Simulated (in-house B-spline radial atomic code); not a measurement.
# No⁶⁹⁺: RPA and G0W0 on different mean-field starts

Aim: see how far the highest quasi-particle level and the RPA correlation energy of No⁶⁹⁺ depend on the orbitals that they are built on.

The numbers are computed with an in-house B-spline radial atomic code, version 1 (RPA, second order, AC-SOSEX and G0W0 (contour deformation) on a scalar-relativistic mean field, all electrons; no spin-orbit coupling, Breit or QED terms, no two-electron picture change), except any that are marked as measured or tabulated.

## Step 1: The system

* element: nobelium (Z = 102)
* charge: +69
* electrons: 33
* configuration: [Ar] 3d10 4s2 4p3
* Hamiltonian: scalar-relativistic (spin-free one-electron X2C), finite nucleus
* starts: Hartree-Fock, PBE, ωB97X, exchange-only LDA

The outer shells:

No69+
```
[Ar] core
3d [↑↓][↑↓][↑↓][↑↓][↑↓]
4s [↑↓]
4p [↑ ][↑ ][↑ ]
```

## Step 2: Run with the Hartree-Fock start

Settings, as recorded:

```ini
Z = 102
electrons = 33.0
configuration = [Ar] 3d10 4s2 4p3
hamiltonian = x2c
method = hf
lmax = 9
rms_radius = 5.8989240695087215
spin_polarised = True
box_radius = 1.65
intervals = 59
```

Run with:

```sh
$ python run_gw.py task.json out
```

task.json lists these runs, among others, and the program works through them in turn.

The program writes no log. Results of the run, from its result record (rounded, main fields):

```text
{
  "status": "converged",
  "energies [hartree]": {
    "mean_field": -32243.0869,
    "exx_total": -32243.0869,
    "exchange": -403.0232901,
    "rpa": -3.123751,
    "rpa_summed": -3.0826927,
    "direct_second_order": -3.2276561,
    "second_order_exchange": 0.96965796,
    "sosex": 0.95181309
  },
  "rpa_by_multipole [hartree]": [-0.710866, -1.20357, -0.498967, -0.32406, -0.162319, -0.0925231, -0.046525, -0.0262122, -0.0121039, -0.00444188, -0.000975639, -0.000131394],
  "polarisability [bohr^3: independent particles, RPA]": [0.00655774, 0.00539386],
  "gap [hartree]": 20.97329,
  "levels [hartree]": [
    {"name": "4p up", "occ": 1, "e": -194.3056, "sx": -6.792928, "vxc": -6.792928, "sc": -0.06117444, "z": 0.9966774, "qp": -194.3683, "tail": -0.001464136},
    {"name": "4s down", "occ": 1, "e": -214.3229, "sx": -5.937999, "vxc": -5.937999, "sc": -0.1962525, "z": 0.9971693, "qp": -214.5205, "tail": -0.001415843},
    {"name": "3d down", "occ": 1, "e": -338.9457, "sx": -14.21131, "vxc": -14.21131, "sc": 0.153317, "z": 0.9975925, "qp": -338.7958, "tail": -0.003514164},
    {"name": "4p down", "occ": 0, "e": -190.1417, "sx": -2.60511, "vxc": -2.60511, "sc": -0.1600543, "z": 0.9965266, "qp": -190.3032, "tail": -0.001458533}
  ]
}
```

Run time: 2.2 s. Hardware: 1 thread of AMD EPYC 7R43 (Zen 3), shared host; peak memory 0.15 GiB.

In the record, exx_total is the Hartree-Fock functional on the start's orbitals, rpa_summed the RPA energy up to lmax and rpa the same with the tail beyond it, gap the smallest same-spin excitation energy of the start. For a level, e is the start's value, sx and sc the exchange and correlation self-energies, vxc the start's own term, z the quasi-particle weight, and qp = e + sx − vxc + sc + tail. Deeper levels of weight under 0.85 meet poles of the self-energy and are not shown.

Highest level 4p↑: -5287.33 eV in the start, -5289.03 eV after G0W0, weight 1.00.

The largest part of the RPA energy comes from multipole 1 (39 % of the sum).

## Step 3: Run with the PBE start

Settings: those of step 2 with these lines changed.

```diff
@@ -4,3 +4,3 @@
 hamiltonian = x2c
-method = hf
+method = pbe,pbe
 lmax = 9
```

Main fields:

```text
{
  "status": "converged",
  "energies [hartree]": {
    "mean_field": -32250.23035,
    "exx_total": -32243.04197,
    "exchange": -403.0048883,
    "rpa": -3.2075742,
    "rpa_summed": -3.1663365,
    "direct_second_order": -3.3235516,
    "second_order_exchange": 0.99869359,
    "sosex": 0.97830929
  },
  "rpa_by_multipole [hartree]": [-0.727945, -1.24654, -0.511136, -0.33131, -0.164809, -0.0935914, -0.0468988, -0.0263695, -0.0121645, -0.00446146, -0.000979326, -0.000131757],
  "polarisability [bohr^3: independent particles, RPA]": [0.00755145, 0.0060423],
  "gap [hartree]": 17.60899,
  "levels [hartree]": [
    {"name": "4p up", "occ": 1, "e": -192.6946, "sx": -6.82615, "vxc": -5.216864, "sc": -0.06213037, "z": 0.9959095, "qp": -194.3675, "tail": -0.001475957},
    {"name": "4s down", "occ": 1, "e": -213.2327, "sx": -5.985212, "vxc": -4.894868, "sc": -0.2081964, "z": 0.99666, "qp": -214.5327, "tail": -0.001427526},
    {"name": "3d down", "occ": 1, "e": -334.9966, "sx": -14.21098, "vxc": -10.26192, "sc": 0.1719247, "z": 0.9972129, "qp": -338.7772, "tail": -0.003526482},
    {"name": "4p down", "occ": 0, "e": -191.8402, "sx": -2.652724, "vxc": -4.361997, "sc": -0.174765, "z": 0.9956876, "qp": -190.3071, "tail": -0.001477852}
  ]
}
```

It took 2.1 s on 1 thread of AMD EPYC 7R43 (Zen 3), shared host; peak memory 0.15 GiB.

The 4p↑ level moves from -5243.49 to -5289.01 eV (weight 1.00).

## Step 4: Run with the ωB97X start

Settings: those of step 3 with these lines changed.

```diff
@@ -4,3 +4,3 @@
 hamiltonian = x2c
-method = pbe,pbe
+method = wb97x
 lmax = 9
```

Main fields:

```text
{
  "status": "converged",
  "energies [hartree]": {
    "mean_field": -32252.19893,
    "exx_total": -32243.04182,
    "exchange": -403.0335756,
    "rpa": -3.1897303,
    "rpa_summed": -3.1485194,
    "direct_second_order": -3.3027107,
    "second_order_exchange": 0.99220612,
    "sosex": 0.9724806
  },
  "rpa_by_multipole [hartree]": [-0.724685, -1.23667, -0.50865, -0.329852, -0.164354, -0.0934038, -0.0468371, -0.0263449, -0.0121559, -0.00445871, -0.000978774, -0.000131687],
  "polarisability [bohr^3: independent particles, RPA]": [0.00724869, 0.00584288],
  "gap [hartree]": 18.4381,
  "levels [hartree]": [
    {"name": "4p up", "occ": 1, "e": -193.1261, "sx": -6.826145, "vxc": -5.653325, "sc": -0.06217474, "z": 0.9961178, "qp": -194.3626, "tail": -0.001475878},
    {"name": "4s down", "occ": 1, "e": -213.5971, "sx": -5.986879, "vxc": -5.266923, "sc": -0.2057376, "z": 0.9967932, "qp": -214.5242, "tail": -0.001428229},
    {"name": "3d down", "occ": 1, "e": -335.7953, "sx": -14.2103, "vxc": -11.07038, "sc": 0.167189, "z": 0.9973156, "qp": -338.7715, "tail": -0.003524404},
    {"name": "4p down", "occ": 0, "e": -191.4324, "sx": -2.653346, "vxc": -3.962548, "sc": -0.1715564, "z": 0.9959124, "qp": -190.2962, "tail": -0.001478827}
  ]
}
```

Run time: 2.4 s. Hardware: 1 thread of AMD EPYC 7R43 (Zen 3), shared host; peak memory 0.16 GiB.

Highest level 4p↑: -5255.23 eV in the start, -5288.87 eV after G0W0, weight 1.00.

## Step 5: Run with the exchange-only LDA start

Settings: those of step 4 with these lines changed.

```diff
@@ -4,3 +4,3 @@
 hamiltonian = x2c
-method = wb97x
+method = lda,
 lmax = 9
```

Main fields:

```text
{
  "status": "converged",
  "energies [hartree]": {
    "mean_field": -32223.84543,
    "exx_total": -32243.04188,
    "exchange": -402.7838346,
    "rpa": -3.2081544,
    "rpa_summed": -3.1669243,
    "direct_second_order": -3.3243473,
    "second_order_exchange": 0.99871046,
    "sosex": 0.97828546
  },
  "rpa_by_multipole [hartree]": [-0.728233, -1.2468, -0.511212, -0.331318, -0.164801, -0.0935738, -0.0468904, -0.0263649, -0.0121629, -0.00446093, -0.000979086, -0.000131698],
  "polarisability [bohr^3: independent particles, RPA]": [0.00756784, 0.00605286],
  "gap [hartree]": 17.56351,
  "levels [hartree]": [
    {"name": "4p up", "occ": 1, "e": -192.5728, "sx": -6.827887, "vxc": -5.08933, "sc": -0.06160754, "z": 0.9958979, "qp": -194.3745, "tail": -0.001476206},
    {"name": "4s down", "occ": 1, "e": -213.0745, "sx": -5.988262, "vxc": -4.73004, "sc": -0.2078315, "z": 0.9966668, "qp": -214.542, "tail": -0.001428047},
    {"name": "3d down", "occ": 1, "e": -334.812, "sx": -14.209, "vxc": -10.05256, "sc": 0.1728028, "z": 0.9971974, "qp": -338.7991, "tail": -0.003525259},
    {"name": "4p down", "occ": 0, "e": -191.7345, "sx": -2.657427, "vxc": -4.253992, "sc": -0.174558, "z": 0.9956866, "qp": -190.3139, "tail": -0.001479226}
  ]
}
```

Run time: 2.1 s. Hardware: 1 thread of AMD EPYC 7R43 (Zen 3), shared host; peak memory 0.16 GiB.

The 4p↑ level moves from -5240.17 to -5289.20 eV (weight 1.00).

## Step 6: The members side by side

| start | level | mean field (eV) | G0W0 (eV) | weight | RPA (hartree) | RPA+SOSEX (hartree) | α RPA (bohr³) | time | miss (eV) |
| --- | --- | --- | --- | --- | --- | --- | --- | --- | --- |
| Hartree-Fock | 4p↑ | -5287.33 | -5289.03 | 0.997 | -3.12375 | -2.17194 | 0.005394 | 2.2 s | +179 |
| PBE | 4p↑ | -5243.49 | -5289.01 | 0.996 | -3.20757 | -2.22926 | 0.006042 | 2.1 s | +179 |
| ωB97X | 4p↑ | -5255.23 | -5288.87 | 0.996 | -3.18973 | -2.21725 | 0.005843 | 2.4 s | +179 |
| exchange-only LDA | 4p↑ | -5240.17 | -5289.20 | 0.996 | -3.20815 | -2.22987 | 0.006053 | 2.1 s | +179 |

The miss is the G0W0 removal energy (the level with its sign changed) less the tabulated theoretical ionisation energy, 5110.0 ± 50 eV. Times are single runs on a shared host.

## Step 7: Results

| quantity | value |
| --- | --- |
| highest level, mean field (range over the runs) | -5287.33 to -5240.17 eV |
| highest level, G0W0 (range over the runs) | -5289.20 to -5288.87 eV |
| RPA correlation energy | -3.208 to -3.124 hartree |
| RPA+SOSEX | -2.2299 to -2.1719 hartree |
| tabulated theoretical ionisation energy (4p shell) | 5110.0 ± 50 eV (NIST Atomic Spectra Database, ionization energies) |
| G0W0 removal energy less that value | +179 eV |

In words: G0W0 turns a spread of 47.2 eV among the starts into one of 0.32 eV, 0.69 % of it. Semilocal starts leave the level too high; G0W0 lowers it by 46 to 49 eV. RPA gives the most correlation on exchange-only LDA and the least on Hartree-Fock (2.6 % apart); over the runs it loosely follows the gap of the start, as smaller excitation energies give more correlation. The tabulated theoretical ionisation energy is 5110.0 ± 50 eV. G0W0 is off by about +179 eV (+3.5 %) in every run shown, whatever the start. Spin-orbit coupling is left out: in so heavy and highly charged an ion the half-filled shell is really jj-coupled, so the high-spin state computed here is a model and the comparison is rough. Read as a removal energy, the bare PBE level is off by +133 eV (+2.6 %), nearer than G0W0, but by cancellation: self-interaction lowers its value while this Hamiltonian leaves the G0W0 value too high. Spin-orbit coupling, which splits the 4p shell strongly in so heavy an element, is left out.
